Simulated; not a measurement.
Program: an electronic-structure code.

The input (input.yaml):

```yaml
crystal:
  lattice:
    - [-4.764818, -4.764818, 0.0]
    - [4.764818, -4.764818, 0.0]
    - [0.0, 0.0, 6.415]
  atoms:
    - { symbol: Sn, position: [0.00994024, 0.52053411, 0.24539368] }
    - { symbol: Sn, position: [0.50589378, 0.4987505, -0.00582779] }
    - { symbol: O, position: [-0.05721439, 0.20558735, 0.24523389] }
    - { symbol: O, position: [0.01686333, 0.82047131, 0.24534988] }
    - { symbol: O, position: [0.19819721, 0.47794565, -0.00115249] }
    - { symbol: O, position: [0.81233176, 0.51987899, -0.00300363] }
    - { symbol: Sn, position: [0.004554, 0.49555183, 0.74537451] }
    - { symbol: Sn, position: [0.50591553, 0.49871883, 0.49644687] }
    - { symbol: O, position: [-0.02150723, 0.19225123, 0.74532586] }
    - { symbol: O, position: [0.01666665, 0.80090138, 0.74528934] }
    - { symbol: O, position: [0.19821003, 0.47791947, 0.49188478] }
    - { symbol: O, position: [0.81232845, 0.51992395, 0.49375655] }
    - { symbol: Sn, position: [0.48776776, -0.00765843, 0.24527737] }
    - { symbol: Sn, position: [-0.00834543, -0.00486811, -0.01224609] }
    - { symbol: O, position: [0.48060983, 0.68878673, 0.24532664] }
    - { symbol: O, position: [0.5437266, 0.29916883, 0.24531795] }
    - { symbol: O, position: [0.68720463, -0.01695871, -0.00376122] }
    - { symbol: O, position: [0.29573517, 0.0225458, -0.00251793] }
    - { symbol: Sn, position: [0.49225663, 0.00036191, 0.74528345] }
    - { symbol: Sn, position: [-0.00840525, -0.00475068, 0.50282952] }
    - { symbol: O, position: [0.48282143, 0.69425928, 0.74530694] }
    - { symbol: O, position: [0.51746774, 0.30519197, 0.74531147] }
    - { symbol: O, position: [0.68718045, -0.01698051, 0.49436326] }
    - { symbol: O, position: [0.29573129, 0.02273374, 0.49301946] }
    - { symbol: H, position: [0.79377331, 0.23028489, 0.24500133] }
total_charge: 1
basis:
  ecutwfc: 420.0
kpoints:
  mp_grid: { grid: [2, 2, 2] }
hamiltonian:
  xc: pbe
  dispersion: d3bj
  pseudopotentials: { kind: paw, paw: { folder: soft_1 } }
scf:
  occupations: { method: fermi_dirac, width: 0.05 }
  lower_state_search: "off"
  max_iter: 64
neb:
  images: 5
  f_tol: 0.03
  initial_path: idpp
  max_iterations: 8
  final_atoms:
    - { symbol: Sn, position: [0.00452888, 0.4920359, 0.25264726] }
    - { symbol: Sn, position: [0.47926445, 0.51074043, -0.00480559] }
    - { symbol: O, position: [0.01793848, 0.18747594, 0.24391194] }
    - { symbol: O, position: [-0.02403035, 0.79615841, 0.2432873] }
    - { symbol: O, position: [0.17926829, 0.51887408, -0.0048106] }
    - { symbol: O, position: [0.79443319, 0.44258242, -0.00481614] }
    - { symbol: Sn, position: [0.00452652, 0.49205055, 0.73773454] }
    - { symbol: Sn, position: [0.50411855, 0.504419, 0.49519304] }
    - { symbol: O, position: [0.01790498, 0.18748962, 0.74647361] }
    - { symbol: O, position: [-0.02406161, 0.79616637, 0.7470898] }
    - { symbol: O, position: [0.19872517, 0.51808366, 0.49519433] }
    - { symbol: O, position: [0.80755296, 0.47705592, 0.49518347] }
    - { symbol: Sn, position: [0.50106335, 0.00601204, 0.24636731] }
    - { symbol: Sn, position: [0.00773302, -0.01238663, -0.00481194] }
    - { symbol: O, position: [0.52329274, 0.69824183, 0.24198598] }
    - { symbol: O, position: [0.47855067, 0.31255363, 0.24323544] }
    - { symbol: O, position: [0.70068985, 0.04373977, -0.00480979] }
    - { symbol: O, position: [0.31129744, -0.02132938, -0.00481052] }
    - { symbol: Sn, position: [0.50107467, 0.00599497, 0.74402133] }
    - { symbol: Sn, position: [-0.00048118, -0.0070459, 0.49518895] }
    - { symbol: O, position: [0.523318, 0.69823142, 0.7484057] }
    - { symbol: O, position: [0.47856893, 0.31254391, 0.74715505] }
    - { symbol: O, position: [0.69460493, 0.01932126, 0.49518558] }
    - { symbol: O, position: [0.30563019, -0.01803138, 0.49519768] }
    - { symbol: H, position: [0.76991483, 0.29355712, -0.00486091] }
  order_check: true
  spring: -5.0
```

Run as:

```bash
$ dft run input.yaml --threads 2 --pin off --max-ram 5120MiB --backend cpu --events-out ev --progress --plain --runs-dir out
```

Question: What does the program answer?

Answer: The program refused the input.

```
Error: invalid value for `neb.spring`: must be finite and > 0; got -5 eV/Å²
```

Run time: the PBE-D3(BJ) path search behind this (25 atoms in its input) lasted 0.03 s of wall time on 2 threads of Intel Xeon Platinum 8488C (Sapphire Rapids). The host was shared with other jobs. The program was a development build.
